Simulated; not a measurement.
**H₂ on a Al(101) slab cut from the P6_3/mmc phase: a line through an energy map**

Aim: follow the energy of H₂ on a Al(101) slab cut from the P6_3/mmc phase (18 atoms of substrate and one adsorbate in a 2 × 1 cell) along one coordinate, height of the H2 axis above the plane of Al17, with the other held at distance H19-H20 = 0.750 Å.

Computed with an electronic-structure code (DFT PBE, scalar-relativistic, plane waves, PAW, unless a step's input says otherwise).

22 further runs of the same task are left out: 22 set aside as unsound or not needed.

## (1) The system as given

It takes space group P1 (No. 1, triclinic). Conventional cell: a = 5.709 Å, b = 9.808 Å, c = 22.790 Å, α = 90.00°, β = 90.00°, γ = 98.37°. Al (site symmetry 1) is surrounded by 7 Al at 2.85 to 2.87 Å. Around Al (site symmetry 1) lie 9 Al at 2.85 to 2.97 Å. Al (site symmetry 1) is surrounded by 9 Al at 2.85 to 2.99 Å. Around Al (site symmetry 1) lie 10 Al at 2.85 to 2.96 Å. Only part of the 20 independent sites is listed.

As a file:

```cif
data_structure
_symmetry_space_group_name_H-M 'P1'
_symmetry_Int_Tables_number 1
_cell_length_a 5.7086
_cell_length_b 9.8077
_cell_length_c 22.7903
_cell_angle_alpha 90.000
_cell_angle_beta 90.000
_cell_angle_gamma 98.367
_cell_volume 1262.42
loop_
_atom_site_label
_atom_site_type_symbol
_atom_site_symmetry_multiplicity
_atom_site_Wyckoff_symbol
_atom_site_fract_x
_atom_site_fract_y
_atom_site_fract_z
_atom_site_occupancy
Al1 Al 1 a 0.26622 0.06490 0.17551 1
Al2 Al 1 a 0.76622 0.06490 0.17551 1
Al3 Al 1 a 0.33548 0.34194 0.21922 1
Al4 Al 1 a 0.83548 0.34194 0.21922 1
Al5 Al 1 a 0.14934 0.59735 0.22796 1
Al6 Al 1 a 0.64934 0.59735 0.22796 1
Al7 Al 1 a 0.46319 0.85275 0.23670 1
Al8 Al 1 a 0.96319 0.85275 0.23670 1
Al9 Al 1 a 0.03199 0.12774 0.28083 1
Al10 Al 1 a 0.53199 0.12774 0.28083 1
Al11 Al 1 a 0.09980 0.40427 0.33011 1
Al12 Al 1 a 0.59980 0.40427 0.33011 1
Al13 Al 1 a 0.41443 0.65971 0.33698 1
Al14 Al 1 a 0.91443 0.65971 0.33698 1
Al15 Al 1 a 0.22632 0.91113 0.34493 1
Al16 Al 1 a 0.72632 0.91113 0.34493 1
Al17 Al 1 a 0.29626 0.18146 0.38570 1
Al18 Al 1 a 0.79626 0.18146 0.38570 1
H1 H 1 a 0.60628 0.38645 0.40545 1
H2 H 1 a 0.60628 0.46292 0.40545 1
```

This is the geometry of the first run shown, built on a cell relaxed beforehand with the same method.

## (2) The scan

Atoms count from 1 in the order of the input.

H2 lies flat over one site of a rigid substrate while its bond length and height are varied.

First coordinate, distance H19-H20: 8 values from 0.650 to 2.650 Å. Second coordinate, height of the H2 axis above the plane of Al17: 9 values from 0.45 to 3.60 Å.

Nothing else is relaxed. Points are written as (first, second).

## (3) The run at (0.750 Å, 0.45 Å)

A dipole layer in the vacuum cancels the field that periodic copies would set up if the slab's two faces differ.

File input.yaml:

```yaml
crystal:
  lattice:
    - [5.708644666, 0.0, 0.0]
    - [-1.4271611665, 9.7033329366, 0.0]
    - [0.0, 0.0, 22.7902708839]
  atoms:
    - { symbol: Al, position: [0.2662242802, 0.0648971207, 0.1755134908] }
    - { symbol: Al, position: [0.7662242802, 0.0648971207, 0.1755134908] }
    - { symbol: Al, position: [0.3354843969, 0.3419375876, 0.2192156219] }
    - { symbol: Al, position: [0.8354843969, 0.3419375876, 0.2192156219] }
    - { symbol: Al, position: [0.1493364202, 0.597345681, 0.2279560482] }
    - { symbol: Al, position: [0.6493364202, 0.597345681, 0.2279560482] }
    - { symbol: Al, position: [0.4631884436, 0.8527537744, 0.2366964744] }
    - { symbol: Al, position: [0.9631884436, 0.8527537744, 0.2366964744] }
    - { symbol: Al, position: [0.0319869115, 0.1277383811, 0.2808269846] }
    - { symbol: Al, position: [0.5319869115, 0.1277383811, 0.2808269846] }
    - { symbol: Al, position: [0.0997952748, 0.4042696946, 0.330108953] }
    - { symbol: Al, position: [0.5997952748, 0.4042696946, 0.330108953] }
    - { symbol: Al, position: [0.4144272444, 0.6597110304, 0.3369829646] }
    - { symbol: Al, position: [0.9144272444, 0.6597110304, 0.3369829646] }
    - { symbol: Al, position: [0.2263180843, 0.9111292163, 0.3449343063] }
    - { symbol: Al, position: [0.7263180843, 0.9111292163, 0.3449343063] }
    - { symbol: Al, position: [0.2962616061, 0.1814597108, 0.3857027821] }
    - { symbol: Al, position: [0.7962616061, 0.1814597108, 0.3857027821] }
    - { symbol: H, position: [0.6062804321, 0.3864477105, 0.4054480498] }
    - { symbol: H, position: [0.6062804321, 0.462918048, 0.4054480498] }
basis:
  ecutwfc: 420
kpoints:
  mp_grid: { grid: [5, 3, 1] }
hamiltonian:
  xc: pbe
scf:
  occupations: { method: gaussian, width: 0.1 }
output:
  forces: true
  eigenvalues: true
efield:
  axis: 3
  dipole_correction: true
  ramp_width: 0.04
```

The run is started by

```bash
> dft run input.yaml --threads 1 --pin off --max-ram 3072MiB --backend cpu --events-out ev --progress --plain --runs-dir out
```

The log of the run (excerpt; [...] marks lines left out):

```text
Warning: RAYON_NUM_THREADS=1 ignored (pool sized by the plan → 1); use --threads N
[...]
Pseudopotentials: kind: paw
Pseudopotential: Al, paw, valence charge 3, recommended cutoff 420 eV (normal), Al.paw
Pseudopotential: H, paw, valence charge 1, recommended cutoff 420 eV (normal), H.paw
Functional definition: PBE
[...]
Crystal: 20 atoms, lattice volume = 1262.419 Å³
Basis set: ecut = 420 eV, 24709 PW (Γ), exchange–correlation on 80×144×320 points (8 copies of the dense FFT grid, shifted against one another)
Bands: 48, of which v1, the nominal top of the filled ones, is band 28 counted from 1 (27 counted from 0)
Symmetry: 1 space group operations
Space group: P1 (ITA 1), of the structure as read, at distance tolerance 1.1e-4 Å
k-points: 8 of 15 (time reversal used)
[...]
SCF iter   1: F=—  HF=-9699.566569 eV  |F-HF|=—  |Δ(HF+E_count)|=         —  Δρ=2.07e-3  dr2=1.72e-1  ethr=1.77e-3  p=0.023 e·Å  D=3.37e-3 V/Å  ΔV_dip=-0.08 eV  dr2_dipole=2.22e-3  V_vac-E_F(+/−)=3.91/3.99 eV  ⟨swp⟩=12.4  Hψ=2616  notcnv=0  defer=3
[...]
SCF iter   7: F=-9699.525138 eV  HF=-9699.525138 eV  |F-HF|=5.33e-8  |Δ(HF+E_count)|=   3.26e-7  Δρ=1.03e-6  dr2=3.80e-8  ethr=1.79e-10  p=0.054 e·Å  D=7.68e-3 V/Å  ΔV_dip=-0.18 eV  dr2_dipole=1.12e-10  V_vac-E_F(+/−)=4.02/4.19 eV  ⟨swp⟩=28.0  Hψ=2919  notcnv=0
[...]
SCF converged after 7 iterations
Free energy (F): -9699.525138 eV
[...]
E sigma→0 (E₀):  -9699.499842 eV
Entropy (-TS):   -0.050591 eV (-2.530 meV/atom)
Fermi energy:    -1.159317 eV
Dipole field:    D = 0.007685 V/Å  (p = 0.053614 e·Å, saw-weighted, corrected)
Work function:   Φ+ = 4.0194 eV   Φ− = 4.1945 eV
Levels:          The Fermi level and band energies are counted from a zero that moves with the ramp; work functions are not
[...]
--- Forces (eV/Å), atoms counted from 1 ---
  atom   1  Al    -0.09944315     0.15238547     0.03036382
  atom   2  Al     0.08577248     0.16125968     0.00158934
  atom   3  Al    -0.06174756    -0.00922919    -0.04139376
  atom   4  Al     0.07294639     0.00425227    -0.02719842
  atom   5  Al    -0.01978049    -0.10569056     0.02508144
  atom   6  Al     0.02626762    -0.06831823     0.07735118
  atom   7  Al    -0.00834180    -0.09395569    -0.14381786
  atom   8  Al     0.01273847    -0.07434472    -0.13767553
[...]
--- Band table (eV; the first three rows and the last of 8) ---
[...]
```

Wall time 13 s (1 thread of AMD EPYC 9R45 (Zen 5), shared host); peak memory 1.1 GiB.

From the log: work function 4.02 eV (top face), 4.19 eV (bottom face); dipole along +c 0.054 e·Å per cell.

## (4) Grid point (0.750 Å, 0.77 Å)

Changes to input.yaml since step 3:

```diff
@@ -24,4 +24,4 @@
     - { symbol: Al, position: [0.7962616061, 0.1814597108, 0.3857027821] }
-    - { symbol: H, position: [0.6062804321, 0.3864477105, 0.4054480498] }
-    - { symbol: H, position: [0.6062804321, 0.462918048, 0.4054480498] }
+    - { symbol: H, position: [0.6062804321, 0.3864477105, 0.4194891291] }
+    - { symbol: H, position: [0.6062804321, 0.462918048, 0.4194891291] }
 basis:
```

The run is started by

```bash
> dft run input.yaml --threads 1 --pin off --max-ram 3072MiB --backend cpu --events-out ev --progress --plain --runs-dir out
```

The log of the run (excerpt; [...] marks lines left out):

```text
Warning: RAYON_NUM_THREADS=1 ignored (pool sized by the plan → 1); use --threads N
[...]
Pseudopotentials: kind: paw
Pseudopotential: Al, paw, valence charge 3, recommended cutoff 420 eV (normal), Al.paw
Pseudopotential: H, paw, valence charge 1, recommended cutoff 420 eV (normal), H.paw
Functional definition: PBE
[...]
Crystal: 20 atoms, lattice volume = 1262.419 Å³
Basis set: ecut = 420 eV, 24709 PW (Γ), exchange–correlation on 80×144×320 points (8 copies of the dense FFT grid, shifted against one another)
Bands: 48, of which v1, the nominal top of the filled ones, is band 28 counted from 1 (27 counted from 0)
Symmetry: 1 space group operations
Space group: P1 (ITA 1), of the structure as read, at distance tolerance 1.1e-4 Å
k-points: 8 of 15 (time reversal used)
[...]
SCF converged after 7 iterations
Free energy (F): -9699.965552 eV
[...]
E sigma→0 (E₀):  -9699.940684 eV
Entropy (-TS):   -0.049737 eV (-2.487 meV/atom)
Fermi energy:    -1.170661 eV
Dipole field:    D = 0.006218 V/Å  (p = 0.043384 e·Å, saw-weighted, corrected)
Work function:   Φ+ = 4.0526 eV   Φ− = 4.1943 eV
Levels:          The Fermi level and band energies are counted from a zero that moves with the ramp; work functions are not
[...]
--- Forces (eV/Å), atoms counted from 1 ---
  atom   1  Al    -0.07107640     0.13272582     0.02589301
  atom   2  Al     0.06011132     0.15251507     0.00408984
  atom   3  Al    -0.01565865     0.01161698    -0.00254308
  atom   4  Al     0.02622785     0.00744564    -0.00654643
  atom   5  Al    -0.00569648    -0.11526903     0.03982606
  atom   6  Al     0.00501992    -0.08006408     0.03317687
  atom   7  Al    -0.00207613    -0.09241344    -0.14171556
  atom   8  Al     0.00878855    -0.07585747    -0.12552694
[...]
--- Band table (eV; the first three rows and the last of 8) ---
[...]
```

Wall time 14 s (1 thread of AMD EPYC 9R45 (Zen 5), shared host); peak memory 1.1 GiB.

From the log: work function 4.05 eV (top face), 4.19 eV (bottom face); dipole along +c 0.043 e·Å per cell.

## (5) Point (0.750 Å, 1.09 Å)

Changes to input.yaml since step 4:

```diff
@@ -24,4 +24,4 @@
     - { symbol: Al, position: [0.7962616061, 0.1814597108, 0.3857027821] }
-    - { symbol: H, position: [0.6062804321, 0.3864477105, 0.4194891291] }
-    - { symbol: H, position: [0.6062804321, 0.462918048, 0.4194891291] }
+    - { symbol: H, position: [0.6062804321, 0.3864477105, 0.4335302083] }
+    - { symbol: H, position: [0.6062804321, 0.462918048, 0.4335302083] }
 basis:
```

The run is started by

```bash
> dft run input.yaml --threads 1 --pin off --max-ram 3072MiB --backend cpu --events-out ev --progress --plain --runs-dir out
```

The log of the run (excerpt; [...] marks lines left out):

```text
[...]
SCF converged after 7 iterations
Free energy (F): -9700.238105 eV
[...]
E sigma→0 (E₀):  -9700.213589 eV
Entropy (-TS):   -0.049032 eV (-2.452 meV/atom)
Fermi energy:    -1.187596 eV
Dipole field:    D = 0.003913 V/Å  (p = 0.027296 e·Å, saw-weighted, corrected)
Work function:   Φ+ = 4.1009 eV   Φ− = 4.1901 eV
Levels:          The Fermi level and band energies are counted from a zero that moves with the ramp; work functions are not
[...]
--- Forces (eV/Å), atoms counted from 1 ---
  atom   1  Al    -0.04041422     0.12816725     0.02365132
  atom   2  Al     0.02782672     0.14585591     0.01330193
  atom   3  Al     0.01390186     0.03017973     0.03453617
  atom   4  Al    -0.00470604     0.02325637     0.02243244
  atom   5  Al     0.00200977    -0.10825940     0.04112606
  atom   6  Al    -0.00405287    -0.09320603     0.01641202
  atom   7  Al    -0.00010525    -0.09020633    -0.13801816
  atom   8  Al     0.00829650    -0.07889092    -0.11903832
[...]
--- Band table (eV; the first three rows and the last of 8) ---
[...]
```

It took 14 s on 1 thread of AMD EPYC 9R45 (Zen 5), shared host; peak memory 1.1 GiB.

Read from this run: work function 4.10 eV (top face), 4.19 eV (bottom face); dipole along +c 0.027 e·Å per cell.

## (6) Point (0.750 Å, 1.41 Å)

Changes to input.yaml since step 5:

```diff
@@ -24,4 +24,4 @@
     - { symbol: Al, position: [0.7962616061, 0.1814597108, 0.3857027821] }
-    - { symbol: H, position: [0.6062804321, 0.3864477105, 0.4335302083] }
-    - { symbol: H, position: [0.6062804321, 0.462918048, 0.4335302083] }
+    - { symbol: H, position: [0.6062804321, 0.3864477105, 0.4475712876] }
+    - { symbol: H, position: [0.6062804321, 0.462918048, 0.4475712876] }
 basis:
```

The run is started by

```bash
> dft run input.yaml --threads 1 --pin off --max-ram 3072MiB --backend cpu --events-out ev --progress --plain --runs-dir out
```

The log of the run (excerpt; [...] marks lines left out):

```text
[...]
SCF converged after 7 iterations
Free energy (F): -9700.417659 eV
[...]
E sigma→0 (E₀):  -9700.393504 eV
Entropy (-TS):   -0.048310 eV (-2.415 meV/atom)
Fermi energy:    -1.198611 eV
Dipole field:    D = 0.002096 V/Å  (p = 0.014623 e·Å, saw-weighted, corrected)
Work function:   Φ+ = 4.1356 eV   Φ− = 4.1834 eV
Levels:          The Fermi level and band energies are counted from a zero that moves with the ramp; work functions are not
[...]
--- Forces (eV/Å), atoms counted from 1 ---
  atom   1  Al    -0.02225039     0.13318550     0.02388139
  atom   2  Al     0.00845541     0.14403897     0.02017052
  atom   3  Al     0.02159329     0.03665786     0.05495875
  atom   4  Al    -0.01323271     0.03245044     0.04444404
  atom   5  Al     0.00344814    -0.09577164     0.03860915
  atom   6  Al    -0.00495491    -0.09396894     0.01802786
  atom   7  Al     0.00135166    -0.09125734    -0.13227056
  atom   8  Al     0.00765333    -0.08422669    -0.11817091
[...]
--- Band table (eV; the first three rows and the last of 8) ---
[...]
```

Wall time 13 s (1 thread of AMD EPYC 9R45 (Zen 5), shared host); peak memory 1.1 GiB.

Read from this run: work function 4.14 eV (top face), 4.18 eV (bottom face); dipole along +c 0.015 e·Å per cell.

## (7) A run with other settings

Changes to input.yaml since step 6:

```diff
@@ -29,3 +29,3 @@
 kpoints:
-  mp_grid: { grid: [5, 3, 1] }
+  mp_grid: { grid: [5, 2, 2] }
 hamiltonian:
@@ -34,2 +34,3 @@
   occupations: { method: gaussian, width: 0.1 }
+  max_iter: 50
 output:
```

The run is started by

```bash
> dft run input.yaml --threads 1 --pin off --max-ram 3072MiB --backend cpu --events-out ev --progress --plain --runs-dir out
```

The log of the run (excerpt; [...] marks lines left out):

```text
Warning: RAYON_NUM_THREADS=1 ignored (pool sized by the plan → 1); use --threads N
[...]
Pseudopotentials: kind: paw
Pseudopotential: Al, paw, valence charge 3, recommended cutoff 420 eV (normal), Al.paw
Pseudopotential: H, paw, valence charge 1, recommended cutoff 420 eV (normal), H.paw
Functional definition: PBE
[...]
Crystal: 20 atoms, lattice volume = 1262.419 Å³
Basis set: ecut = 420 eV, 24709 PW (Γ), exchange–correlation on 80×144×320 points (8 copies of the dense FFT grid, shifted against one another)
Bands: 48, of which v1, the nominal top of the filled ones, is band 28 counted from 1 (27 counted from 0)
Symmetry: 1 space group operations
Space group: P1 (ITA 1), of the structure as read, at distance tolerance 1.1e-4 Å
k-points: 12 of 20 (time reversal used)
[...]
SCF converged after 7 iterations
Free energy (F): -9700.140700 eV
[...]
E sigma→0 (E₀):  -9700.107791 eV
Entropy (-TS):   -0.065819 eV (-3.291 meV/atom)
Fermi energy:    -1.316891 eV
Dipole field:    D = 0.001913 V/Å  (p = 0.013347 e·Å, saw-weighted, corrected)
Work function:   Φ+ = 4.2354 eV   Φ− = 4.2790 eV
Levels:          The Fermi level and band energies are counted from a zero that moves with the ramp; work functions are not
[...]
--- Forces (eV/Å), atoms counted from 1 ---
  atom   1  Al    -0.05044436     0.16454373     0.14243681
  atom   2  Al     0.00791533     0.16180479     0.13951524
  atom   3  Al     0.00885151     0.07553932     0.02199077
  atom   4  Al    -0.01367280     0.06154410     0.03575497
  atom   5  Al    -0.01503841    -0.05654476     0.18575458
  atom   6  Al    -0.00928318    -0.04595044     0.17946713
  atom   7  Al     0.00920098    -0.16309090    -0.08248980
  atom   8  Al     0.00433446    -0.16108109    -0.08307928
[...]
--- Band table (eV; the first three rows and the last of 12) ---
[...]
```

Wall time 20 s (1 thread of AMD EPYC 9R45 (Zen 5), shared host); peak memory 1.3 GiB.

## (8) A look at that input

The run converged and reported no error. That alone doesn't make the input a sound one.

In the input, kpoints.mp_grid.grid is [5, 2, 2]. 

To undo it: set kpoints.mp_grid.grid to [5, 3, 1].

| run | ending | energy change | gap (eV) | force (eV/Å) | cycles | time |
| --- | --- | --- | --- | --- | --- | --- |
| step 6 | converged | 0 | 0.00 | 0.46 | 7 | 13 s |
| altered | converged | +13.8 meV/atom | 0.00 | 0.46 | 7 | 20 s |

Changing the k-point mesh moves the energy by +13.8 meV/atom. Sampling errors of the energy have no fixed sign. Cost: 20 s against 13 s.

## (9) The run at (0.750 Å, 1.73 Å)

Changes to input.yaml since step 6:

```diff
@@ -24,4 +24,4 @@
     - { symbol: Al, position: [0.7962616061, 0.1814597108, 0.3857027821] }
-    - { symbol: H, position: [0.6062804321, 0.3864477105, 0.4475712876] }
-    - { symbol: H, position: [0.6062804321, 0.462918048, 0.4475712876] }
+    - { symbol: H, position: [0.6062804321, 0.3864477105, 0.4616123669] }
+    - { symbol: H, position: [0.6062804321, 0.462918048, 0.4616123669] }
 basis:
```

The run is started by

```bash
> dft run input.yaml --threads 1 --pin off --max-ram 3072MiB --backend cpu --events-out ev --progress --plain --runs-dir out
```

The log of the run (excerpt; [...] marks lines left out):

```text
[...]
SCF converged after 7 iterations
Free energy (F): -9700.522063 eV
[...]
E sigma→0 (E₀):  -9700.498304 eV
Entropy (-TS):   -0.047518 eV (-2.376 meV/atom)
Fermi energy:    -1.203650 eV
Dipole field:    D = 0.001022 V/Å  (p = 0.007129 e·Å, saw-weighted, corrected)
Work function:   Φ+ = 4.1541 eV   Φ− = 4.1774 eV
Levels:          The Fermi level and band energies are counted from a zero that moves with the ramp; work functions are not
[...]
--- Forces (eV/Å), atoms counted from 1 ---
  atom   1  Al    -0.01291236     0.13974041     0.02606968
  atom   2  Al    -0.00133124     0.14531852     0.02510876
  atom   3  Al     0.01940475     0.03752415     0.06338632
  atom   4  Al    -0.01126963     0.03563049     0.05616948
  atom   5  Al     0.00316099    -0.08545168     0.03582460
  atom   6  Al    -0.00388591    -0.08879594     0.02291053
  atom   7  Al     0.00247389    -0.09381947    -0.12742338
  atom   8  Al     0.00687695    -0.08957611    -0.11871467
[...]
--- Band table (eV; the first three rows and the last of 8) ---
[...]
```

Run time: 13 s. Hardware: 1 thread of AMD EPYC 9R45 (Zen 5), shared host; peak memory 1.1 GiB.

From the log: work function 4.15 eV (top face), 4.18 eV (bottom face); dipole along +c 0.007 e·Å per cell.

## (10) Point (0.750 Å, 2.05 Å)

Changes to input.yaml since step 9:

```diff
@@ -24,4 +24,4 @@
     - { symbol: Al, position: [0.7962616061, 0.1814597108, 0.3857027821] }
-    - { symbol: H, position: [0.6062804321, 0.3864477105, 0.4616123669] }
-    - { symbol: H, position: [0.6062804321, 0.462918048, 0.4616123669] }
+    - { symbol: H, position: [0.6062804321, 0.3864477105, 0.4756534461] }
+    - { symbol: H, position: [0.6062804321, 0.462918048, 0.4756534461] }
 basis:
```

The run is started by

```bash
> dft run input.yaml --threads 1 --pin off --max-ram 3072MiB --backend cpu --events-out ev --progress --plain --runs-dir out
```

The log of the run (excerpt; [...] marks lines left out):

```text
Warning: RAYON_NUM_THREADS=1 ignored (pool sized by the plan → 1); use --threads N
[...]
Pseudopotentials: kind: paw
Pseudopotential: Al, paw, valence charge 3, recommended cutoff 420 eV (normal), Al.paw
Pseudopotential: H, paw, valence charge 1, recommended cutoff 420 eV (normal), H.paw
Functional definition: PBE
[...]
Crystal: 20 atoms, lattice volume = 1262.419 Å³
Basis set: ecut = 420 eV, 24709 PW (Γ), exchange–correlation on 80×144×320 points (8 copies of the dense FFT grid, shifted against one another)
Bands: 48, of which v1, the nominal top of the filled ones, is band 28 counted from 1 (27 counted from 0)
Symmetry: 1 space group operations
Space group: P1 (ITA 1), of the structure as read, at distance tolerance 1.1e-4 Å
k-points: 8 of 15 (time reversal used)
[...]
SCF converged after 7 iterations
Free energy (F): -9700.575731 eV
[...]
E sigma→0 (E₀):  -9700.552285 eV
Entropy (-TS):   -0.046893 eV (-2.345 meV/atom)
Fermi energy:    -1.205409 eV
Dipole field:    D = 0.000470 V/Å  (p = 0.003277 e·Å, saw-weighted, corrected)
Work function:   Φ+ = 4.1625 eV   Φ− = 4.1732 eV
Levels:          The Fermi level and band energies are counted from a zero that moves with the ramp; work functions are not
[...]
--- Forces (eV/Å), atoms counted from 1 ---
  atom   1  Al    -0.00869146     0.14539622     0.02865627
  atom   2  Al    -0.00566244     0.14789033     0.02864902
  atom   3  Al     0.01470020     0.03661511     0.06543910
  atom   4  Al    -0.00650349     0.03604648     0.06095679
  atom   5  Al     0.00237440    -0.07885702     0.03353986
  atom   6  Al    -0.00252833    -0.08290874     0.02647087
  atom   7  Al     0.00332699    -0.09628632    -0.12395612
  atom   8  Al     0.00617639    -0.09381153    -0.11910212
[...]
--- Band table (eV; the first three rows and the last of 8) ---
[...]
```

It took 13 s on 1 thread of AMD EPYC 9R45 (Zen 5), shared host; peak memory 1.1 GiB.

This gives work function 4.16 eV.

[end of part 1 of 2]
